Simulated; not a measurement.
# GaPO4 (gallium phosphate): the structure under pressure, part 3 of 4

The task, for GaPO4 (gallium phosphate): follow the structure under pressure.

DFT LDA, scalar-relativistic, plane waves, PAW. Earlier steps stand in the parts before.

**4. Relaxing cell and atoms: 10 GPa**

It takes the final geometry of step 3.

File input.yaml:

```yaml
crystal:
  lattice:
    - [4.6271108618, 0.0, 0.0]
    - [-2.3135554309, 4.0071955524, 0.0]
    - [0.0, 0.0, 10.7686997128]
  atoms:
    - { symbol: Ga, position: [0.4412504479, 0.0, 0.3333333333] }
    - { symbol: Ga, position: [0.0, 0.4412504479, 0.6666666667] }
    - { symbol: Ga, position: [0.5587495521, 0.5587495521, 0.0] }
    - { symbol: P, position: [0.4336700244, 0.0, 0.8333333333] }
    - { symbol: P, position: [0.0, 0.4336700244, 0.1666666667] }
    - { symbol: P, position: [0.5663299756, 0.5663299756, 0.5] }
    - { symbol: O, position: [0.4026564846, 0.3466060294, 0.386091013] }
    - { symbol: O, position: [0.6533939706, 0.0560504553, 0.7194243464] }
    - { symbol: O, position: [0.9439495447, 0.5973435154, 0.0527576797] }
    - { symbol: O, position: [0.3466060294, 0.4026564846, 0.613908987] }
    - { symbol: O, position: [0.0560504553, 0.6533939706, 0.2805756536] }
    - { symbol: O, position: [0.5973435154, 0.9439495447, 0.9472423203] }
    - { symbol: O, position: [0.3848879938, 0.2952822288, 0.8642098568] }
    - { symbol: O, position: [0.7047177712, 0.089605765, 0.1975431902] }
    - { symbol: O, position: [0.910394235, 0.6151120062, 0.5308765235] }
    - { symbol: O, position: [0.2952822288, 0.3848879938, 0.1357901432] }
    - { symbol: O, position: [0.089605765, 0.7047177712, 0.8024568098] }
    - { symbol: O, position: [0.6151120062, 0.910394235, 0.4691234765] }
scf:
  occupations: { method: fixed }
output:
  forces: true
  stress: true
  eigenvalues: true
hamiltonian:
  xc: lda
kpoints:
  mp_grid: { grid: [4, 4, 2] }
basis:
  ecutwfc: 600
relax:
  f_tol: 0.004
  max_steps: 80
  cell: { stress_tol: 0.05, p_target: 10.0 }
```

The run is started by

```console
$ dft run input.yaml --threads 8 --pin off --max-ram 16384MiB --backend cpu --events-out ev --progress --plain --runs-dir out
```

Output:

```text
Warning: RAYON_NUM_THREADS=8 ignored (pool sized by the plan → 8); use --threads N
[... 8 set-up lines as earlier in the session ...]
Crystal: 18 atoms, lattice volume = 199.670 Å³
Basis set: ecut = 600 eV, 6679 PW (Γ)
Bands: 81, of which v1, the nominal top of the filled ones, is band 63 counted from 1 (62 counted from 0)
[... 1 set-up line as earlier in the session ...]
Space group: P3121 (ITA 152), of the structure as read, at distance tolerance 5.8e-5 Å
k-points: 8 of 32 (time reversal used)
[... 13 set-up lines as earlier in the session ...]
SCF iter   1: F=—  HF=-19970.561655 eV  |F-HF|=—  |Δ(HF+E_count)|=         —  Δρ=1.55e-2  dr2=3.99e-1  ethr=1.77e-3  ⟨swp⟩=5.4  Hψ=2682  notcnv=0  defer=119
preconditioner: auto → Resta (q_TF=auto, 2.527 Å⁻¹)  ε∞=3.7  [insulator: Δε(μ)=4.787 eV  Ē_g=17.800 eV  n_scr=50 (ndim 8)  ℏωp=29.5 eV  f_vac=0.081  ε∞_Penn≈3.7]
SCF iter   2: F=—  HF=-19970.444712 eV  |F-HF|=—  |Δ(HF+E_count)|=   1.17e-1  Δρ=4.14e-3  dr2=1.76e-2  ethr=3.17e-4  ⟨swp⟩=2.8  Hψ=1069  notcnv=0  defer=127
SCF iter   3: F=—  HF=-19970.439365 eV  |F-HF|=—  |Δ(HF+E_count)|=   5.35e-3  Δρ=1.95e-3  dr2=5.32e-3  ethr=1.40e-5  ⟨swp⟩=2.8  Hψ=761  notcnv=0  defer=127
SCF iter   4: F=—  HF=-19970.437792 eV  |F-HF|=—  |Δ(HF+E_count)|=   1.57e-3  Δρ=3.03e-4  dr2=1.23e-4  ethr=4.22e-6  ⟨swp⟩=2.1  Hψ=852  notcnv=0  defer=127
SCF iter   5: F=—  HF=-19970.437807 eV  |F-HF|=—  |Δ(HF+E_count)|=   1.53e-5  Δρ=9.94e-5  dr2=1.46e-5  ethr=9.74e-8  ⟨swp⟩=2.4  Hψ=1121  notcnv=0  defer=128
SCF iter   6: F=—  HF=-19970.437889 eV  |F-HF|=—  |Δ(HF+E_count)|=   8.12e-5  Δρ=3.73e-5  dr2=2.10e-6  ethr=1.16e-8  ⟨swp⟩=2.0  Hψ=1068  notcnv=0  defer=125
SCF iter   7: F=—  HF=-19970.437887 eV  |F-HF|=—  |Δ(HF+E_count)|=   1.35e-6  Δρ=8.99e-6  dr2=1.32e-7  ethr=1.67e-9  ⟨swp⟩=2.0  Hψ=1027  notcnv=0  defer=122
SCF iter   8: F=-19970.437887 eV  HF=-19970.437887 eV  |F-HF|=4.39e-9  |Δ(HF+E_count)|=   4.16e-8  Δρ=2.37e-6  dr2=8.30e-9  ethr=7.94e-11  ⟨swp⟩=16.0  Hψ=4175  notcnv=0
SCF 1 converged in 8 iterations: F = -19970.437887 eV  dr2 = 8.30e-9
relax step   1: F+E_penalty+E_count = -19970.43788728 eV  Δ(F+E_penalty+E_count) = +0.000e0 eV  max|allowed force component| = 1.780e-3 eV/Å  Δτ_max = 0.0000 Å  P = +4.998 GPa  Ω = 199.670 Å³  (8 SCF iters, dr2 threshold 1.00e-7 eV, accepted)
Crystal: 18 atoms, lattice volume = 191.988 Å³
Basis set: ecut = 600 eV, 6385 PW (Γ)
[... 2 set-up lines as earlier in the session ...]
iter 1 solved again at ethr=5.45e-5 eV; its pass at ethr=3.10e-3 eV (dr2=6.86e-2 eV) is discarded
SCF iter   1: F=—  HF=-19970.146757 eV  |F-HF|=—  |Δ(HF+E_count)|=         —  Δρ=8.82e-3  dr2=6.88e-2  ethr=5.45e-5  ⟨swp⟩=2.4  Hψ=2892  notcnv=0  defer=127
preconditioner: auto → Resta (q_TF=auto, 2.543 Å⁻¹)  ε∞=3.8  [insulator: Δε(μ)=5.101 eV  Ē_g=18.066 eV  n_scr=50 (ndim 8)  ℏωp=30.1 eV  f_vac=0.048  ε∞_Penn≈3.8]
SCF iter   2: F=—  HF=-19970.129525 eV  |F-HF|=—  |Δ(HF+E_count)|=   1.72e-2  Δρ=4.46e-3  dr2=1.39e-2  ethr=5.45e-5  ⟨swp⟩=3.0  Hψ=1064  notcnv=0  defer=127
SCF iter   3: F=—  HF=-19970.126302 eV  |F-HF|=—  |Δ(HF+E_count)|=   3.22e-3  Δρ=1.16e-3  dr2=1.75e-3  ethr=1.10e-5  ⟨swp⟩=2.8  Hψ=996  notcnv=0  defer=127
SCF iter   4: F=—  HF=-19970.125980 eV  |F-HF|=—  |Δ(HF+E_count)|=   3.22e-4  Δρ=2.96e-4  dr2=1.06e-4  ethr=1.39e-6  ⟨swp⟩=2.0  Hψ=1047  notcnv=0  defer=127
SCF iter   5: F=—  HF=-19970.125987 eV  |F-HF|=—  |Δ(HF+E_count)|=   7.15e-6  Δρ=1.21e-4  dr2=2.24e-5  ethr=8.43e-8  ⟨swp⟩=2.0  Hψ=1037  notcnv=0  defer=127
SCF iter   6: F=-19970.125978 eV  HF=-19970.125978 eV  |F-HF|=3.06e-7  |Δ(HF+E_count)|=   9.28e-6  Δρ=2.82e-5  dr2=1.60e-6  ethr=1.43e-9  ⟨swp⟩=14.2  Hψ=4960  notcnv=0
SCF 2 converged in 6 iterations: F = -19970.125978 eV  dr2 = 1.60e-6
relax step   2: F+E_penalty+E_count = -19970.12597822 eV  Δ(F+E_penalty+E_count) = +3.119e-1 eV  max|allowed force component| = 1.391e-1 eV/Å  Δτ_max = 0.0434 Å  P = +8.953 GPa  Ω = 191.988 Å³  energy of the carried Pulay correction = +1.052e-3 eV  (6 SCF iters, dr2 threshold 1.80e-6 eV, accepted)
Crystal: 18 atoms, lattice volume = 186.883 Å³
Basis set: ecut = 600 eV, 6181 PW (Γ)
iter 1 solved again at ethr=3.29e-5 eV; its pass at ethr=3.10e-3 eV (dr2=4.15e-2 eV) is discarded
SCF iter   1: F=—  HF=-19969.864792 eV  |F-HF|=—  |Δ(HF+E_count)|=         —  Δρ=7.63e-3  dr2=4.15e-2  ethr=3.29e-5  ⟨swp⟩=2.6  Hψ=2895  notcnv=0  defer=127
preconditioner: auto → Resta (q_TF=auto, 2.555 Å⁻¹)  ε∞=3.8  [insulator: Δε(μ)=5.131 eV  Ē_g=18.116 eV  n_scr=50 (ndim 8)  ℏωp=30.5 eV  f_vac=0.036  ε∞_Penn≈3.8]
SCF iter   2: F=—  HF=-19969.855216 eV  |F-HF|=—  |Δ(HF+E_count)|=   9.58e-3  Δρ=3.98e-3  dr2=1.03e-2  ethr=3.29e-5  ⟨swp⟩=3.0  Hψ=962  notcnv=0  defer=127
SCF iter   3: F=—  HF=-19969.852913 eV  |F-HF|=—  |Δ(HF+E_count)|=   2.30e-3  Δρ=7.61e-4  dr2=8.09e-4  ethr=8.14e-6  ⟨swp⟩=2.6  Hψ=993  notcnv=0  defer=127
SCF iter   4: F=—  HF=-19969.852704 eV  |F-HF|=—  |Δ(HF+E_count)|=   2.09e-4  Δρ=2.28e-4  dr2=5.68e-5  ethr=6.42e-7  ⟨swp⟩=2.0  Hψ=1125  notcnv=0  defer=122
SCF iter   5: F=—  HF=-19969.852710 eV  |F-HF|=—  |Δ(HF+E_count)|=   6.03e-6  Δρ=9.15e-5  dr2=1.23e-5  ethr=4.51e-8  ⟨swp⟩=2.0  Hψ=1010  notcnv=0  defer=122
SCF iter   6: F=-19969.852704 eV  HF=-19969.852704 eV  |F-HF|=1.72e-7  |Δ(HF+E_count)|=   6.14e-6  Δρ=2.28e-5  dr2=1.04e-6  ethr=1.43e-9  ⟨swp⟩=14.6  Hψ=4951  notcnv=0
SCF 3 converged in 6 iterations: F = -19969.852704 eV  dr2 = 1.04e-6
relax step   3: F+E_penalty+E_count = -19969.85270381 eV  Δ(F+E_penalty+E_count) = +2.733e-1 eV  max|allowed force component| = 1.558e-1 eV/Å  Δτ_max = 0.0405 Å  P = +11.106 GPa  Ω = 186.883 Å³  energy of the carried Pulay correction = +1.784e-3 eV  (6 SCF iters, dr2 threshold 1.80e-6 eV, accepted)
[... 12 lines left out ...]
relax step   4: F+E_penalty+E_count = -19969.62924682 eV  Δ(F+E_penalty+E_count) = +2.235e-1 eV  max|allowed force component| = 1.008e0 eV/Å  Δτ_max = 0.0605 Å  P = +5.361 GPa  Ω = 185.806 Å³  energy of the carried Pulay correction = +1.944e-3 eV  (7 SCF iters, dr2 threshold 1.80e-6 eV, rejected (line search))
[... 16 lines left out ...]
relax step   5: F+E_penalty+E_count = -19969.80810308 eV  Δ(F+E_penalty+E_count) = +4.460e-2 eV  max|allowed force component| = 4.490e-2 eV/Å  Δτ_max = 0.0235 Å  P = +10.079 GPa  Ω = 185.920 Å³  energy of the carried Pulay correction = +1.922e-3 eV  (11 SCF iters, accepted)
[... 10 lines left out ...]
relax step   6: F+E_penalty+E_count = -19969.80946320 eV  Δ(F+E_penalty+E_count) = -1.360e-3 eV  max|allowed force component| = 2.532e-2 eV/Å  Δτ_max = 0.0049 Å  P = +10.004 GPa  Ω = 185.936 Å³  energy of the carried Pulay correction = +1.920e-3 eV  (6 SCF iters, dr2 threshold 1.26e-7 eV, accepted)
[... 9 lines left out ...]
relax step   7: F+E_penalty+E_count = -19969.81002478 eV  Δ(F+E_penalty+E_count) = -5.616e-4 eV  max|allowed force component| = 1.485e-2 eV/Å  Δτ_max = 0.0025 Å  P = +10.009 GPa  Ω = 185.944 Å³  energy of the carried Pulay correction = +1.919e-3 eV  (5 SCF iters, dr2 threshold 4.01e-8 eV, accepted)
[... 9 lines left out ...]
relax step   8: F+E_penalty+E_count = -19969.81009751 eV  Δ(F+E_penalty+E_count) = -7.273e-5 eV  max|allowed force component| = 6.898e-4 eV/Å  Δτ_max = 0.0007 Å  P = +10.001 GPa  Ω = 185.945 Å³  energy of the carried Pulay correction = +1.918e-3 eV  (5 SCF iters, dr2 threshold 1.38e-8 eV, accepted)
[... 1 set-up line as earlier in the session ...]
iter 1 solved again at ethr=5.35e-8 eV; its pass at ethr=3.10e-3 eV (dr2=6.75e-5 eV) is discarded
SCF iter   1: F=—  HF=-19969.808153 eV  |F-HF|=—  |Δ(HF+E_count)|=         —  Δρ=6.60e-5  dr2=8.52e-7  ethr=5.35e-8  ⟨swp⟩=4.1  Hψ=4585  notcnv=0  defer=128
preconditioner: auto → Resta (q_TF=auto, 2.557 Å⁻¹)  ε∞=3.9  [insulator: Δε(μ)=5.029 eV  Ē_g=18.050 eV  n_scr=50 (ndim 8)  ℏωp=30.6 eV  f_vac=0.033  ε∞_Penn≈3.9]
SCF iter   2: F=—  HF=-19969.808311 eV  |F-HF|=—  |Δ(HF+E_count)|=   1.58e-4  Δρ=3.63e-5  dr2=3.78e-7  ethr=6.77e-10  ⟨swp⟩=2.6  Hψ=1053  notcnv=0  defer=128
SCF iter   3: F=—  HF=-19969.808311 eV  |F-HF|=—  |Δ(HF+E_count)|=   1.77e-7  Δρ=5.41e-6  dr2=1.32e-8  ethr=3.00e-10  ⟨swp⟩=2.8  Hψ=957  notcnv=0  defer=128
SCF iter   4: F=—  HF=-19969.808311 eV  |F-HF|=—  |Δ(HF+E_count)|=   3.46e-8  Δρ=6.94e-7  dr2=3.75e-10  ethr=1.05e-11  ⟨swp⟩=2.0  Hψ=1048  notcnv=0  defer=128
SCF iter   5: F=-19969.808311 eV  HF=-19969.808311 eV  |F-HF|=6.55e-11  |Δ(HF+E_count)|=   1.48e-9  Δρ=3.63e-7  dr2=1.20e-10  ethr=1.00e-12  ⟨swp⟩=16.1  Hψ=4511  notcnv=0
SCF 9 converged in 5 iterations: F = -19969.808311 eV  dr2 = 1.20e-10
relax step   9: F+E_penalty+E_count = -19969.80831142 eV  Δ(F+E_penalty+E_count) = +1.786e-3 eV  max|allowed force component| = 6.845e-4 eV/Å  Δτ_max = 0.0000 Å  P = +9.999 GPa  Ω = 185.945 Å³  stress off target by 2.10e-3 GPa  SCF on the basis re-selected at this cell (its energy is not comparable with the rows above)  (5 SCF iters)
basis re-selected at this cell: Δ(F+E_penalty+E_count) = +1.786e-3 eV, ΔP = -0.002 GPa vs the last step (what re-selecting the basis moved, of the pressure what is left beyond the Pulay correction that the steps carried, after the strain that the cell walked since its last selection, with what the two solves' SCF thresholds leave and, on support functions, any second-order correction that the steps lacked; it is no measure of the basis error at this ecutwfc). The dense FFT grid was sized anew with the basis: this SCF ran on 36×36×90 points, the steps before it on 40×40×90, so part of this shift can come from that change (see relax.cell in the input reference). This SCF's stress stands 2.10e-3 GPa from its target on what of the cell is left free (relax.cell.stress_tol is 5.00e-2 GPa) and its largest allowed force component is 6.85e-4 eV/Å (relax.f_tol is 4.00e-3 eV/Å): within both
SCF converged after 5 iterations
Free energy (F): -19969.808311 eV
Harris-Foulkes:  -19969.808311 eV  (|F-HF|=6.55e-11)
Internal energy: -19969.808311 eV  (E = F + TS)
E sigma→0 (E₀):  -19969.808311 eV
Fermi energy:    5.653955 eV
--- Per-component energies (eV) ---
  E_band       = -342.379179
  E_kinetic    = 2717.833086
  E_local      = -10840.305161  (includes V_loc(G=0)·N_el)
  E_nonlocal   = 2008.746745
  E_hartree    = 4511.150373
  E_xc         = -1265.227074
  E_vxc        = -1485.279553  (∫ρ·V_xc dr)
  E_paw        = -9161.793799  (= ΣΔE_a)
  E_vpaw       = -1765.682802  (= ΣTr[D̂ρ^β])
  E_aug_tail   = 0.007520  (compensation charges beyond the density's cutoff)
  E_ewald      = -7946.920554
  E_core_change = 6.700552  (= ΣΔE_core)
  E_smearing   = -0.000000  (= −TS)
  E_closure    = -0.000000  (closes the sum)
  Σ components = -19969.808311   (vs F -19969.808311, Δ=0.00e0)
--- Forces (eV/Å), atoms counted from 1 ---
  atom   1  Ga    -0.00013877     0.00000000     0.00000000
  atom   2  Ga     0.00006938    -0.00012018    -0.00000000
  atom   3  Ga     0.00006938     0.00012018     0.00000000
  atom   4  P     -0.00068452     0.00000000     0.00000000
  atom   5  P      0.00034226    -0.00059281     0.00000000
  atom   6  P      0.00034226     0.00059281    -0.00000000
  atom   7  O     -0.00018896     0.00009471    -0.00020202
  atom   8  O      0.00001246    -0.00021100    -0.00020202
  atom   9  O      0.00017650     0.00011629    -0.00020202
  atom  10  O      0.00017650    -0.00011629     0.00020202
  atom  11  O     -0.00018896    -0.00009471     0.00020202
  atom  12  O      0.00001246     0.00021100     0.00020202
  atom  13  O      0.00006682    -0.00003861    -0.00006457
  atom  14  O      0.00000003     0.00007717    -0.00006457
  atom  15  O     -0.00006685    -0.00003856    -0.00006457
  atom  16  O     -0.00006685     0.00003856     0.00006457
  atom  17  O      0.00006682     0.00003861     0.00006457
  atom  18  O      0.00000003    -0.00007717     0.00006457
  max |Σ_I F_I| component: 2.34e-16 eV/Å
--- Stress (GPa, compression-positive) ---
        9.997905       0.000000      -0.000000
       -0.000000       9.997905       0.000000
        0.000000       0.000000      10.001009
  P = ⅓ Tr σ = 9.9989 GPa (99.989 kbar)
--- Band table (eV; the first three rows and the last of 8) ---
  k-point 0: bands = ["-15.1643", "-14.7948", "-14.7948", "-12.5215", "-12.5215", "-12.1955", "-12.1227", "-12.1227", "-12.0799", "-11.8597", "-11.8597", "-11.6677", "-7.0137", "-7.0137", "-6.9168", "-6.9142", "-6.9142", "-6.8731", "-6.8654", "-6.8654", "-6.8087", "-6.8087", "-6.8015", "-6.7508", "-6.7167", "-6.7133", "-6.7133", "-3.3986", "-2.4839", "-2.4839", "-0.7303", "-0.7303", "-0.6296", "0.1080", "0.1080", "0.2517", "0.4484", "0.4484", "0.4856", "2.2058", "2.2058", "2.3640", "2.5351", "2.5351", "3.1984", "3.1984", "3.1999", "3.3482", "3.6851", "3.6856", "3.6856", "3.9113", "4.1612", "4.1612", "4.7628", "4.7628", "4.7680", "4.7731", "4.8300", "4.8300", "5.1678", "5.5383", "5.5383", "10.6829", "12.4477", "12.4477", "14.0309", "14.0309", "14.9669", "14.9978", "14.9978", "15.9662", "15.9662", "16.3311", "16.3840", "16.3840", "16.8302", "16.8407", "17.1179", "17.5742", "17.5742"]
  k-point 1: bands = ["-15.0542", "-15.0542", "-14.6340", "-12.6895", "-12.2776", "-12.2776", "-12.1152", "-12.1029", "-12.1029", "-11.9260", "-11.7353", "-11.7353", "-7.0886", "-6.9202", "-6.9171", "-6.9171", "-6.8745", "-6.8745", "-6.8573", "-6.8545", "-6.8545", "-6.8151", "-6.7802", "-6.7802", "-6.7215", "-6.7215", "-6.7124", "-3.1541", "-3.1541", "-1.8333", "-1.1721", "-0.6199", "-0.6199", "0.1983", "0.2440", "0.2440", "0.4145", "0.4145", "0.5278", "1.7816", "2.1559", "2.4308", "2.4308", "2.9595", "2.9595", "3.1611", "3.4769", "3.4769", "3.6230", "3.6230", "3.8670", "4.0042", "4.0042", "4.4006", "4.5186", "4.5186", "4.7015", "4.7971", "4.7971", "5.2262", "5.2612", "5.2612", "5.4836", "11.3055", "11.3055", "12.8771", "14.2983", "14.3261", "14.6558", "14.6558", "15.0956", "15.8799", "15.8799", "16.4093", "16.4093", "16.6215", "16.7999", "16.7999", "17.4972", "17.4972", "17.7574"]
  k-point 2: bands = ["-14.9864", "-14.7001", "-14.6800", "-12.5210", "-12.4664", "-12.2684", "-12.2127", "-12.1936", "-12.1288", "-12.0400", "-11.9303", "-11.7828", "-7.1002", "-7.0673", "-6.9572", "-6.9288", "-6.9050", "-6.8876", "-6.8670", "-6.8646", "-6.8525", "-6.8447", "-6.8206", "-6.7803", "-6.7653", "-6.7456", "-6.7073", "-2.9622", "-2.5532", "-2.1982", "-1.1629", "-0.7148", "-0.2384", "-0.0682", "0.2158", "0.2762", "0.4083", "0.7007", "0.8046", "1.9016", "1.9152", "2.2282", "2.3843", "2.5031", "2.8466", "3.2538", "3.3541", "3.5707", "3.6805", "3.8344", "3.8749", "4.0413", "4.2592", "4.2971", "4.4415", "4.5835", "4.7195", "4.7507", "4.9903", "5.1406", "5.2779", "5.5086", "5.6105", "11.6807", "12.6614", "12.8592", "14.1274", "14.4349", "14.7941", "14.9210", "15.0792", "15.4417", "15.5459", "16.1728", "16.3889", "16.4769", "16.5367", "16.7766", "16.9525", "17.2397", "17.2577"]
  k-point 7: bands = ["-14.7214", "-14.6628", "-14.5405", "-12.5225", "-12.4372", "-12.4212", "-12.3075", "-12.2633", "-12.1806", "-12.0981", "-12.0093", "-11.9587", "-7.1672", "-7.1124", "-7.0734", "-6.9327", "-6.9172", "-6.8998", "-6.8793", "-6.8735", "-6.8617", "-6.8567", "-6.8319", "-6.8106", "-6.7872", "-6.7501", "-6.7095", "-2.4776", "-2.4709", "-1.7088", "-1.5029", "-0.8073", "-0.7148", "0.0851", "0.1091", "0.4890", "0.5724", "0.8814", "1.1140", "1.8392", "1.8728", "2.1472", "2.2758", "2.4344", "2.4631", "3.1954", "3.1974", "3.4819", "3.5078", "3.7807", "3.9201", "4.0986", "4.2407", "4.2456", "4.6112", "4.7387", "4.9269", "5.0791", "5.2407", "5.3709", "5.3944", "5.4713", "5.6037", "12.6358", "12.8336", "12.9274", "14.1812", "14.5340", "14.7255", "14.9700", "15.1313", "15.2562", "15.8295", "15.8653", "16.0068", "16.2007", "16.5591", "16.7275", "17.0151", "17.1018", "17.2656"]
--- Relaxed structure (8 steps of the walk, 7 accepted, 1 SCFs on fresh bases) ---
  F+E_penalty+E_count = -19969.80831142 eV   max|allowed force component| = 6.845e-4 eV/Å   (the final SCF, on the basis selected at the relaxed cell)
  cell:  # Å, volume = 185.9449 Å³
    - [4.490440060056999, 0.0, 0.0]
    - [-2.2452200300284995, 3.8888351661806824, -5.1055968708594105e-33]
    - [0.0, -1.3720478284034232e-32, 10.648193689724263]
  atoms:
    - { symbol: Ga, position: [0.433757686640103, 1.6233829744045826e-19, 0.3333333333333332] }
    - { symbol: Ga, position: [-2.7755575615628914e-17, 0.43375768664010295, 0.6666666666666664] }
    - { symbol: Ga, position: [0.5662423133598969, 0.5662423133598968, 2.3212536413734082e-20] }
    - { symbol: P, position: [0.4204752991808266, 1.6233829744045824e-19, 0.833333333333333] }
    - { symbol: P, position: [-5.551115123125783e-17, 0.4204752991808265, 0.1666666666666666] }
    - { symbol: P, position: [0.5795247008191733, 0.5795247008191731, 0.4999999999999999] }
    - { symbol: O, position: [0.39987275443847886, 0.3605334881073032, 0.3846207143376986] }
    - { symbol: O, position: [0.6394665118926969, 0.03933926633117558, 0.7179540476710319] }
    - { symbol: O, position: [0.9606607336688244, 0.6001272455615211, 0.05128738100436535] }
    - { symbol: O, position: [0.3605334881073032, 0.39987275443847875, 0.6153792856623012] }
    - { symbol: O, position: [0.039339266331175626, 0.6394665118926968, 0.28204595232896784] }
    - { symbol: O, position: [0.600127245561521, 0.9606607336688241, 0.9487126189956346] }
    - { symbol: O, position: [0.36789124964343245, 0.3035327331955744, 0.8619674541248182] }
    - { symbol: O, position: [0.6964672668044256, 0.06435851644785805, 0.19530078745815183] }
    - { symbol: O, position: [0.935641483552142, 0.6321087503565674, 0.5286341207914851] }
    - { symbol: O, position: [0.3035327331955744, 0.3678912496434324, 0.13803254587518143] }
    - { symbol: O, position: [0.06435851644785795, 0.6964672668044253, 0.804699212541848] }
    - { symbol: O, position: [0.6321087503565673, 0.9356414835521418, 0.47136587920851464] }
```

Run time: 29 s. Hardware: 8 threads of Arm Neoverse V2, shared host; peak memory 1.1 GiB.

Relaxation path:

| step | energy from step 1 (eV/cell) | largest force component (eV/Å) | pressure (GPa) | volume (Å³) |
| --- | --- | --- | --- | --- |
| 1 | 0.0000 | 0.0018 | 5.00 | 199.67 |
| 2 | 0.3119 | 0.1391 | 8.95 | 191.99 |
| 3 | 0.5852 | 0.1558 | 11.11 | 186.88 |
| 4 | 0.8086 | 1.0079 | 5.36 | 185.81 |
| 5 | 0.6298 | 0.0449 | 10.08 | 185.92 |
| 6 | 0.6284 | 0.0253 | 10.00 | 185.94 |
| 7 | 0.6279 | 0.0149 | 10.01 | 185.94 |
| 8 | 0.6278 | 0.0007 | 10.00 | 185.94 |
| 9 | 0.6296 | 0.0007 | 10.00 | 185.94 |

Step 1 is the start. Step 9 repeats the geometry before it on a plane-wave basis chosen anew for that cell, so its energy need not be comparable with the rows above. Step 4 was tried and not accepted.

«Before» is this run's own start.

|  | before | after | change |
| --- | --- | --- | --- |
| a (Å) | 4.627 | 4.490 | -3.0 % |
| b (Å) | 4.627 | 4.490 | -3.0 % |
| c (Å) | 10.769 | 10.648 | -1.1 % |
| volume (Å³/atom) | 11.09 | 10.33 | -6.9 % |
| shortest distance (Å) | 1.529 | 1.526 | -0.2 % |
| space group (0.01 Å) | P3_121 | P3_121 | same |

The run keeps the 6 symmetry operations of the start, so it could not have lowered the symmetry.

[end of part 3 of 4]
